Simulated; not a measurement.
# Ti6O: Ga on a Ti site

Aim: put Ga on a Ti site into a supercell of Ti6O (P-31m host), relax it, and see where its spin, its levels and any extra charge sit.

Method: DFT PBE, scalar-relativistic, plane waves, PAW.

## 1. The system as given

The structure is trigonal, space group P-31m (No. 162). Conventional cell: a = 5.130 Å, b = 5.130 Å, c = 4.740 Å, α = 90.00°, β = 90.00°, γ = 120.00°. Ti (site symmetry m) is surrounded by 1 O at 2.08 Å. O (site symmetry -3m) has 6 Ti at 2.08 Å in its first shell of neighbours.

As a file:

```xyz
56
Lattice="10.2600 0.0000 0.0000 -5.1300 8.8854 0.0000 0.0000 0.0000 9.4800" Properties=species:S:1:pos:R:3 pbc="T T T"
Ti    1.7083    0.0000    1.1850
Ti    1.7083    0.0000    5.9250
Ti   -0.8567    4.4427    1.1850
Ti   -0.8567    4.4427    5.9250
Ti    6.8383    0.0000    1.1850
Ti    6.8383    0.0000    5.9250
Ti    4.2733    4.4427    1.1850
Ti    4.2733    4.4427    5.9250
Ti   -0.8541    1.4794    1.1850
Ti   -0.8541    1.4794    5.9250
Ti   -3.4191    5.9221    1.1850
Ti   -3.4191    5.9221    5.9250
Ti    4.2759    1.4794    1.1850
Ti    4.2759    1.4794    5.9250
Ti    1.7109    5.9221    1.1850
Ti    1.7109    5.9221    5.9250
Ti    1.7109    2.9633    1.1850
Ti    1.7109    2.9633    5.9250
Ti   -0.8541    7.4060    1.1850
Ti   -0.8541    7.4060    5.9250
Ti    6.8409    2.9633    1.1850
Ti    6.8409    2.9633    5.9250
Ti    4.2759    7.4060    1.1850
Ti    4.2759    7.4060    5.9250
Ti   -1.7109    2.9633    3.5550
Ti   -1.7109    2.9633    8.2950
Ti   -4.2759    7.4060    3.5550
Ti   -4.2759    7.4060    8.2950
Ti    3.4191    2.9633    3.5550
Ti    3.4191    2.9633    8.2950
Ti    0.8541    7.4060    3.5550
Ti    0.8541    7.4060    8.2950
Ti    3.4217    0.0000    3.5550
Ti    3.4217    0.0000    8.2950
Ti    0.8567    4.4427    3.5550
Ti    0.8567    4.4427    8.2950
Ti    8.5517    0.0000    3.5550
Ti    8.5517    0.0000    8.2950
Ti    5.9867    4.4427    3.5550
Ti    5.9867    4.4427    8.2950
Ti    0.8541    1.4794    3.5550
Ti    0.8541    1.4794    8.2950
Ti   -1.7109    5.9221    3.5550
Ti   -1.7109    5.9221    8.2950
Ti    5.9841    1.4794    3.5550
Ti    5.9841    1.4794    8.2950
Ti    3.4191    5.9221    3.5550
Ti    3.4191    5.9221    8.2950
O     0.0000    0.0000    0.0000
O     0.0000    0.0000    4.7400
O    -2.5650    4.4427    0.0000
O    -2.5650    4.4427    4.7400
O     5.1300    0.0000    0.0000
O     5.1300    0.0000    4.7400
O     2.5650    4.4427    0.0000
O     2.5650    4.4427    4.7400
```

The runs take a perfect supercell of 56 atoms; the defect goes to fractional position (0.167, 0.000, 0.125).

## 2. The perfect supercell

The input, input.yaml:

```yaml
crystal:
  lattice:
    - [10.26, 0.0, 0.0]
    - [-5.13, 8.885421, 0.0]
    - [0.0, 0.0, 9.48]
  atoms:
    - { symbol: Ti, position: [0.1665, 0.0, 0.125] }
    - { symbol: Ti, position: [0.1665, 0.0, 0.625] }
    - { symbol: Ti, position: [0.1665, 0.5, 0.125] }
    - { symbol: Ti, position: [0.1665, 0.5, 0.625] }
    - { symbol: Ti, position: [0.6665, 0.0, 0.125] }
    - { symbol: Ti, position: [0.6665, 0.0, 0.625] }
    - { symbol: Ti, position: [0.6665, 0.5, 0.125] }
    - { symbol: Ti, position: [0.6665, 0.5, 0.625] }
    - { symbol: Ti, position: [0.0, 0.1665, 0.125] }
    - { symbol: Ti, position: [0.0, 0.1665, 0.625] }
    - { symbol: Ti, position: [0.0, 0.6665, 0.125] }
    - { symbol: Ti, position: [0.0, 0.6665, 0.625] }
    - { symbol: Ti, position: [0.5, 0.1665, 0.125] }
    - { symbol: Ti, position: [0.5, 0.1665, 0.625] }
    - { symbol: Ti, position: [0.5, 0.6665, 0.125] }
    - { symbol: Ti, position: [0.5, 0.6665, 0.625] }
    - { symbol: Ti, position: [0.3335, 0.3335, 0.125] }
    - { symbol: Ti, position: [0.3335, 0.3335, 0.625] }
    - { symbol: Ti, position: [0.3335, 0.8335, 0.125] }
    - { symbol: Ti, position: [0.3335, 0.8335, 0.625] }
    - { symbol: Ti, position: [0.8335, 0.3335, 0.125] }
    - { symbol: Ti, position: [0.8335, 0.3335, 0.625] }
    - { symbol: Ti, position: [0.8335, 0.8335, 0.125] }
    - { symbol: Ti, position: [0.8335, 0.8335, 0.625] }
    - { symbol: Ti, position: [0.0, 0.3335, 0.375] }
    - { symbol: Ti, position: [0.0, 0.3335, 0.875] }
    - { symbol: Ti, position: [0.0, 0.8335, 0.375] }
    - { symbol: Ti, position: [0.0, 0.8335, 0.875] }
    - { symbol: Ti, position: [0.5, 0.3335, 0.375] }
    - { symbol: Ti, position: [0.5, 0.3335, 0.875] }
    - { symbol: Ti, position: [0.5, 0.8335, 0.375] }
    - { symbol: Ti, position: [0.5, 0.8335, 0.875] }
    - { symbol: Ti, position: [0.3335, 0.0, 0.375] }
    - { symbol: Ti, position: [0.3335, 0.0, 0.875] }
    - { symbol: Ti, position: [0.3335, 0.5, 0.375] }
    - { symbol: Ti, position: [0.3335, 0.5, 0.875] }
    - { symbol: Ti, position: [0.8335, 0.0, 0.375] }
    - { symbol: Ti, position: [0.8335, 0.0, 0.875] }
    - { symbol: Ti, position: [0.8335, 0.5, 0.375] }
    - { symbol: Ti, position: [0.8335, 0.5, 0.875] }
    - { symbol: Ti, position: [0.1665, 0.1665, 0.375] }
    - { symbol: Ti, position: [0.1665, 0.1665, 0.875] }
    - { symbol: Ti, position: [0.1665, 0.6665, 0.375] }
    - { symbol: Ti, position: [0.1665, 0.6665, 0.875] }
    - { symbol: Ti, position: [0.6665, 0.1665, 0.375] }
    - { symbol: Ti, position: [0.6665, 0.1665, 0.875] }
    - { symbol: Ti, position: [0.6665, 0.6665, 0.375] }
    - { symbol: Ti, position: [0.6665, 0.6665, 0.875] }
    - { symbol: O, position: [0.0, 0.0, 0.0] }
    - { symbol: O, position: [0.0, 0.0, 0.5] }
    - { symbol: O, position: [0.0, 0.5, 0.0] }
    - { symbol: O, position: [0.0, 0.5, 0.5] }
    - { symbol: O, position: [0.5, 0.0, 0.0] }
    - { symbol: O, position: [0.5, 0.0, 0.5] }
    - { symbol: O, position: [0.5, 0.5, 0.0] }
    - { symbol: O, position: [0.5, 0.5, 0.5] }
basis:
  ecutwfc: 420
  fft_grid_basis: typed
kpoints:
  mp_grid: { grid: [3, 3, 1] }
hamiltonian:
  xc: pbe
  pseudopotentials: { kind: paw }
scf:
  occupations: { method: gaussian, width: 0.05 }
output:
  forces: true
  stress: false
  eigenvalues: true
  bader: false
  write_density: true
  volumetric_format: npy
```

Started as:

```
> dft run input.yaml --threads 8 --pin off --max-ram 16384MiB --backend cpu --events-out ev --progress --plain --runs-dir out
```

Output, cut to the lines that bear on the results:

```text
Warning: RAYON_NUM_THREADS=8 ignored (pool sized by the plan → 8); use --threads N
[...]
Pseudopotentials: kind: paw
Pseudopotential: Ti, paw, valence charge 12, recommended cutoff 420 eV (normal), Ti.paw
Pseudopotential: O, paw, valence charge 6, recommended cutoff 420 eV (normal), O.paw
Functional definition: PBE
[...]
Crystal: 56 atoms, lattice volume = 864.239 Å³
Basis set: ecut = 420 eV, 16855 PW (Γ), exchange–correlation on 144×144×128 points (8 copies of the dense FFT grid, shifted against one another)
Bands: 375, of which v1, the nominal top of the filled ones, is band 312 counted from 1 (311 counted from 0)
Symmetry: 96 space group operations
[...]
SCF converged after 8 iterations
Free energy (F): -124547.514737 eV
[...]
E sigma→0 (E₀):  -124547.469269 eV
Entropy (-TS):   -0.090936 eV (-1.624 meV/atom)
Fermi energy:    13.415753 eV
[...]
--- Forces (eV/Å), atoms counted from 1 ---
  atom   1  Ti    -0.16331612    -0.00000000     0.46887861
  atom   2  Ti    -0.16331612     0.00000000     0.46887861
  atom   3  Ti    -0.16331612     0.00000000     0.46887861
  atom   4  Ti    -0.16331612    -0.00000000     0.46887861
  atom   5  Ti    -0.16331612     0.00000000     0.46887861
  atom   6  Ti    -0.16331612    -0.00000000     0.46887861
  atom   7  Ti    -0.16331612    -0.00000000     0.46887861
  atom   8  Ti    -0.16331612    -0.00000000     0.46887861
[...]
--- Band table (eV) ---
[...]
```

It took 9.4 s on 8 threads of Arm Neoverse V2, shared host; peak memory 4.6 GiB.

## 3. Relaxing the defect cell

Atoms within 3.2 Å of the site are nudged at random by about 0.03 Å, and the nearest get small starting moments, so that symmetry and spin can break.

The input, input.yaml:

```yaml
crystal:
  lattice:
    - [10.26, 0.0, 0.0]
    - [-5.13, 8.885421, 0.0]
    - [0.0, 0.0, 9.48]
  atoms:
    - { symbol: Ga, position: [0.1641837391, 0.0027480176, 0.1256319419], spin: 0.5 }
    - { symbol: Ti, position: [0.1665, 0.0, 0.625] }
    - { symbol: Ti, position: [0.1665, 0.5, 0.125] }
    - { symbol: Ti, position: [0.1665, 0.5, 0.625] }
    - { symbol: Ti, position: [0.6665, 0.0, 0.125] }
    - { symbol: Ti, position: [0.6665, 0.0, 0.625] }
    - { symbol: Ti, position: [0.6665, 0.5, 0.125] }
    - { symbol: Ti, position: [0.6665, 0.5, 0.625] }
    - { symbol: Ti, position: [0.0004976304, 0.1644038462, 0.1282117478], spin: 0.5 }
    - { symbol: Ti, position: [0.0, 0.1665, 0.625] }
    - { symbol: Ti, position: [-0.0057573459, 0.6607780421, 0.1238212883], spin: 0.5 }
    - { symbol: Ti, position: [0.0, 0.6665, 0.625] }
    - { symbol: Ti, position: [0.5038522373, 0.1653880169, 0.1262131144], spin: 0.5 }
    - { symbol: Ti, position: [0.5, 0.1665, 0.625] }
    - { symbol: Ti, position: [0.5, 0.6665, 0.125] }
    - { symbol: Ti, position: [0.5, 0.6665, 0.625] }
    - { symbol: Ti, position: [0.3313519185, 0.3336946417, 0.1247547604], spin: 0.5 }
    - { symbol: Ti, position: [0.3335, 0.3335, 0.625] }
    - { symbol: Ti, position: [0.3378195193, 0.8380020342, 0.1273705861], spin: 0.5 }
    - { symbol: Ti, position: [0.3335, 0.8335, 0.625] }
    - { symbol: Ti, position: [0.8335, 0.3335, 0.125] }
    - { symbol: Ti, position: [0.8335, 0.3335, 0.625] }
    - { symbol: Ti, position: [0.834145153, 0.8300805499, 0.1233398358], spin: 0.5 }
    - { symbol: Ti, position: [0.8335, 0.8335, 0.625] }
    - { symbol: Ti, position: [0.0, 0.3335, 0.375] }
    - { symbol: Ti, position: [0.0, 0.3335, 0.875] }
    - { symbol: Ti, position: [-0.0029652527, 0.8320826241, 0.3800220434], spin: 0.5 }
    - { symbol: Ti, position: [-0.002036484, 0.8335237575, 0.871776199], spin: 0.5 }
    - { symbol: Ti, position: [0.5, 0.3335, 0.375] }
    - { symbol: Ti, position: [0.5, 0.3335, 0.875] }
    - { symbol: Ti, position: [0.5, 0.8335, 0.375] }
    - { symbol: Ti, position: [0.5, 0.8335, 0.875] }
    - { symbol: Ti, position: [0.3374246409, 0.0050901488, 0.381038253], spin: 0.5 }
    - { symbol: Ti, position: [0.3325532674, -0.0023139527, 0.8791111238], spin: 0.5 }
    - { symbol: Ti, position: [0.3335, 0.5, 0.375] }
    - { symbol: Ti, position: [0.3335, 0.5, 0.875] }
    - { symbol: Ti, position: [0.8335, 0.0, 0.375] }
    - { symbol: Ti, position: [0.8335, 0.0, 0.875] }
    - { symbol: Ti, position: [0.8335, 0.5, 0.375] }
    - { symbol: Ti, position: [0.8335, 0.5, 0.875] }
    - { symbol: Ti, position: [0.173405476, 0.1714477121, 0.3716678557], spin: 0.5 }
    - { symbol: Ti, position: [0.1623970413, 0.1678716677, 0.8758732101], spin: 0.5 }
    - { symbol: Ti, position: [0.1665, 0.6665, 0.375] }
    - { symbol: Ti, position: [0.1665, 0.6665, 0.875] }
    - { symbol: Ti, position: [0.6665, 0.1665, 0.375] }
    - { symbol: Ti, position: [0.6665, 0.1665, 0.875] }
    - { symbol: Ti, position: [0.6665, 0.6665, 0.375] }
    - { symbol: Ti, position: [0.6665, 0.6665, 0.875] }
    - { symbol: O, position: [0.0030459718, -3.72941e-05, 0.0016357929], spin: 0.5 }
    - { symbol: O, position: [0.0, 0.0, 0.5] }
    - { symbol: O, position: [0.0, 0.5, 0.0] }
    - { symbol: O, position: [0.0, 0.5, 0.5] }
    - { symbol: O, position: [0.5, 0.0, 0.0] }
    - { symbol: O, position: [0.5, 0.0, 0.5] }
    - { symbol: O, position: [0.5, 0.5, 0.0] }
    - { symbol: O, position: [0.5, 0.5, 0.5] }
magnetization:
  spin_polarized: true
basis:
  ecutwfc: 420
  fft_grid_basis: typed
kpoints:
  mp_grid: { grid: [3, 3, 1] }
hamiltonian:
  xc: pbe
  pseudopotentials: { kind: paw }
scf:
  occupations: { method: gaussian, width: 0.05 }
output:
  forces: true
  stress: false
  eigenvalues: false
  bader: false
  write_density: false
  volumetric_format: npy
  populations: true
relax:
  adjacent_minimum: "off"
  max_steps: 30
  f_tol: 0.05
```

Started as:

```
> dft run input.yaml --threads 8 --pin off --max-ram 16384MiB --backend cpu --events-out ev --progress --plain --runs-dir out
```

Output:

```text
settings of this run that can trade accuracy for cost: output.eigenvalues: false. Do not mix this run's numbers with those of runs without the same settings; the input reference describes each key
Warning: RAYON_NUM_THREADS=8 ignored (pool sized by the plan → 8); use --threads N
Engine: dft, aarch64-unknown-linux-gnu
[... 1 set-up line as earlier in the session ...]
Pseudopotential: Ga, paw, valence charge 13, recommended cutoff 420 eV (normal), Ga.paw
[... 3 set-up lines as earlier in the session ...]
  parameter kappa = 0.804
  parameter beta = 0.06672455060314922
  exchange = pbe_x(kappa = kappa, mu = beta*pi^2/3)
  correlation = pbe_c(beta = beta)
Crystal: 56 atoms, lattice volume = 864.239 Å³
Basis set: ecut = 420 eV, 16855 PW (Γ), exchange–correlation on 144×144×128 points (8 copies of the dense FFT grid, shifted against one another)
Bands: 380, of which v1, the nominal top of the filled ones, is band 313 counted from 1 (312 counted from 0)
Symmetry: 1 space group operations
Space group: P1 (ITA 1), of the structure as read, at distance tolerance 9.5e-5 Å
Magnetic group: BNS 1.1 (UNI 1), of the structure as read, at distance tolerance 9.5e-5 Å
k-points: 5 of 9 (time reversal used)
Non-local potential: Ga, projectors of the file, l = 0: 2, l = 1: 2, l = 2: 3, l = 3: 1
Non-local potential: Ti, projectors of the file, l = 0: 3, l = 1: 2, l = 2: 3, l = 3: 1
Non-local potential: O, projectors of the file, l = 0: 2, l = 1: 2, l = 2: 1
PAW form: soft (Blöchl's): semilocal exchange-correlation on the pseudo side does not see the compensation charge
PAW one-centre angular grid: Ga, 590 points (default); XC on 64 Gauss nodes
PAW one-centre angular grid: Ti, 590 points (default); XC on 64 Gauss nodes
PAW one-centre angular grid: O, 110 points (default); XC on 64 Gauss nodes
Initial density: superposition of atomic densities (chi_scale 0.1, normalization cell, long waves kept (reshape's long-wave potential 0.06 eV rms))
Starting moments: Σ|m| = 7 μB on 14 of 56 sites
Initial wavefunctions: pseudopotential atomic-orbital guess
Functional: x = pbe(κ = 0.804, μ = 0.2195149727645171), c = pbe(β = 0.06672455060314922)
SCF iter   1: F=—  HF=-125860.368882 eV  |F-HF|=—  |Δ(HF+E_count)|=         —  Δρ=5.52e-2 (↑5.52e-2 ↓5.00e-2)  dr2=1.72e2  dr2_m=5.12e-1  M=3.891 μB ∫|m|=4.957 μB  β_m=0.30  ethr=3.10e-3  ⟨swp⟩=7.9  Hψ=16017  notcnv=0
Mixer restart at iter 1: flushing history
preconditioner: auto → Kerker (q_TF=auto, 2.585 Å⁻¹)  [metal: Δε(μ)=0.005 eV  Ē_g=4.606 eV  σ=0.050 eV  W_gap=0.06  n_scr=252 (ndim 8)  ℏωp=19.9 eV  f_vac=0.000  D(μ)=47.40/eV (n_scr^D=428)]
spin=Collinear: Kerker preconditioning applied to the charge; magnetization (m = ρ↑ − ρ↓) channel mixes plain (no charge-response kernel on spin).
SCF iter   2: F=—  HF=-125837.756148 eV  |F-HF|=—  |Δ(HF+E_count)|=    2.26e1  Δρ=2.38e-2 (↑2.38e-2 ↓2.01e-2)  dr2=4.63e1  dr2_m=3.02e-1  M=3.330 μB ∫|m|=4.627 μB  β_m=0.40  ethr=3.10e-3  ⟨swp⟩=3.2  Hψ=6484  notcnv=0  defer=490
SCF iter   3: F=—  HF=-125831.203073 eV  |F-HF|=—  |Δ(HF+E_count)|=    6.55e0  Δρ=1.18e-2 (↑1.15e-2 ↓1.18e-2)  dr2=1.18e1  dr2_m=1.16e-1  M=2.586 μB ∫|m|=4.056 μB  β_m=0.59  ethr=3.10e-3  ⟨swp⟩=2.0  Hψ=5794  notcnv=0  defer=496
SCF iter   4: F=—  HF=-125830.661057 eV  |F-HF|=—  |Δ(HF+E_count)|=   5.42e-1  Δρ=7.59e-3 (↑7.01e-3 ↓7.59e-3)  dr2=4.03e0  dr2_m=1.57e-2  M=1.907 μB ∫|m|=3.017 μB  β_m=0.56  ethr=1.89e-3  ⟨swp⟩=2.0  Hψ=5767  notcnv=0  defer=513
SCF iter   5: F=—  HF=-125830.378477 eV  |F-HF|=—  |Δ(HF+E_count)|=   2.83e-1  Δρ=5.05e-3 (↑4.95e-3 ↓5.05e-3)  dr2=2.13e0  dr2_m=8.84e-3  M=1.770 μB ∫|m|=2.695 μB  β_m=0.51  ethr=6.45e-4  ⟨swp⟩=2.7  Hψ=5113  notcnv=0  defer=525
SCF iter   6: F=—  HF=-125830.279539 eV  |F-HF|=—  |Δ(HF+E_count)|=   9.89e-2  Δρ=2.44e-3 (↑2.44e-3 ↓2.09e-3)  dr2=3.32e-1  dr2_m=5.68e-3  M=1.700 μB ∫|m|=2.461 μB  β_m=0.58  ethr=3.41e-4  ⟨swp⟩=2.0  Hψ=4092  notcnv=0  defer=525
[... 144 lines left out ...]
    - { symbol: Ti, position: [0.4988648281568332, 0.8329076274199523, 0.3717168922222189] }
    - { symbol: Ti, position: [0.49544041409251177, 0.8343399957959785, 0.8708133565630118] }
    - { symbol: Ti, position: [0.33878461598249954, -0.00014330440335250458, 0.37377531575597767] }
    - { symbol: Ti, position: [0.33192844011103395, 0.00021516142099628258, 0.8701430737339311] }
    - { symbol: Ti, position: [0.3351207016320391, 0.4982410317079438, 0.3694522156896603] }
    - { symbol: Ti, position: [0.3351160910676781, 0.4985827950508496, 0.870643529119665] }
    - { symbol: Ti, position: [0.8325820895717213, 7.209234294248744e-5, 0.3673435733908579] }
    - { symbol: Ti, position: [0.8270078242074994, 0.00011845493043891287, 0.8607752910496329] }
    - { symbol: Ti, position: [0.8368694036387325, 0.5016833802871824, 0.3694478098733412] }
    - { symbol: Ti, position: [0.8367422504341261, 0.5017915716708135, 0.8706749263844696] }
    - { symbol: Ti, position: [0.16282227017822104, 0.16335682405313373, 0.36964294123330815] }
    - { symbol: Ti, position: [0.16242253091318498, 0.16496406434832125, 0.8758513210482785] }
    - { symbol: Ti, position: [0.1675412867742034, 0.6628277438330517, 0.3716525236004968] }
    - { symbol: Ti, position: [0.16521214784663563, 0.6634918305157779, 0.8692657080011472] }
    - { symbol: Ti, position: [0.6659884942422403, 0.16701963731014213, 0.3717072090548196] }
    - { symbol: Ti, position: [0.6610884204397641, 0.16573247315516593, 0.8707405848290262] }
    - { symbol: Ti, position: [0.6654785657572015, 0.6642287553328049, 0.3694741083689899] }
    - { symbol: Ti, position: [0.6644549791366723, 0.664903656786011, 0.868951256723631] }
    - { symbol: O, position: [-0.02112968587005908, 0.00014745915581019383, -0.013240610087215238] }
    - { symbol: O, position: [-0.0036974635772740877, 0.0002080487890180522, 0.49815067045283346] }
    - { symbol: O, position: [0.0005816440228808006, 0.49871486810862986, 0.0009153233136055839] }
    - { symbol: O, position: [-0.0001667119601464484, 0.4996183914080983, 0.5006844259061539] }
    - { symbol: O, position: [0.49433595407282616, 1.989820554481934e-5, 0.0009882937575081793] }
    - { symbol: O, position: [0.5013503868351651, 1.2129130235134822e-5, 0.5008961867039579] }
    - { symbol: O, position: [0.5018736883286992, 0.501273551207392, 0.0008852352394590219] }
    - { symbol: O, position: [0.5002709325466195, 0.5004140934550553, 0.5006171971073953] }
--- Löwdin populations: 56 sites ---
  site symbol       q [e]    m [muB]
     0     Ga     14.0687     0.0000
     1     Ti     11.7431     0.0000
     2     Ti     11.7285    -0.0000
     3     Ti     11.7365    -0.0000
     4     Ti     11.7285     0.0000
     5     Ti     11.7384     0.0000
     6     Ti     11.7283    -0.0000
     7     Ti     11.7365     0.0000
     8     Ti     11.6983     0.0000
     9     Ti     11.7303    -0.0000
    10     Ti     11.6798    -0.0000
    11     Ti     11.7382    -0.0000
    12     Ti     11.6691     0.0000
    13     Ti     11.7340     0.0000
    14     Ti     11.7276     0.0000
    15     Ti     11.7350    -0.0000
    16     Ti     11.6798    -0.0000
    17     Ti     11.7382    -0.0000
    18     Ti     11.6690     0.0000
    19     Ti     11.7341     0.0000
    20     Ti     11.7274     0.0000
    21     Ti     11.7349    -0.0000
    22     Ti     11.6983     0.0000
    23     Ti     11.7303    -0.0000
    24     Ti     11.7382     0.0000
    25     Ti     11.7402     0.0000
    26     Ti     11.6596    -0.0000
    27     Ti     11.6763    -0.0000
    28     Ti     11.7236     0.0000
    29     Ti     11.7303     0.0000
    30     Ti     11.7394    -0.0000
    31     Ti     11.7371    -0.0000
    32     Ti     11.6616    -0.0000
    33     Ti     11.6722    -0.0000
    34     Ti     11.7305    -0.0000
    35     Ti     11.7351    -0.0000
    36     Ti     11.7322    -0.0000
    37     Ti     11.7217    -0.0000
    38     Ti     11.7304    -0.0000
    39     Ti     11.7352    -0.0000
    40     Ti     11.6596    -0.0000
    41     Ti     11.6767     0.0000
    42     Ti     11.7237     0.0000
    43     Ti     11.7303     0.0000
    44     Ti     11.7393    -0.0000
    45     Ti     11.7372     0.0000
    46     Ti     11.7382     0.0000
    47     Ti     11.7403     0.0000
    48      O      6.6347    -0.0000
    49      O      6.6578     0.0000
    50      O      6.6577    -0.0000
    51      O      6.6643     0.0000
    52      O      6.6693     0.0000
    53      O      6.6469    -0.0000
    54      O      6.6577    -0.0000
    55      O      6.6643     0.0000
  spilling = 0.011049 (of n_electrons = 625.000000)
settings of this run that can trade accuracy for cost: output.eigenvalues: false. Do not mix this run's numbers with those of runs without the same settings; the input reference describes each key
```

Run time: 16 min. Hardware: 8 threads of Arm Neoverse V2, shared host; peak memory 11 GiB.

```tsv
step	energy from step 1 (eV)	largest force component (eV/Å)
1	0.000	1.818
2	-0.680	1.508
3	-1.334	0.511
4	-1.281	0.471
5	-1.472	0.160
6	-1.485	0.028
```

(Part 1 of 3 ends here.)
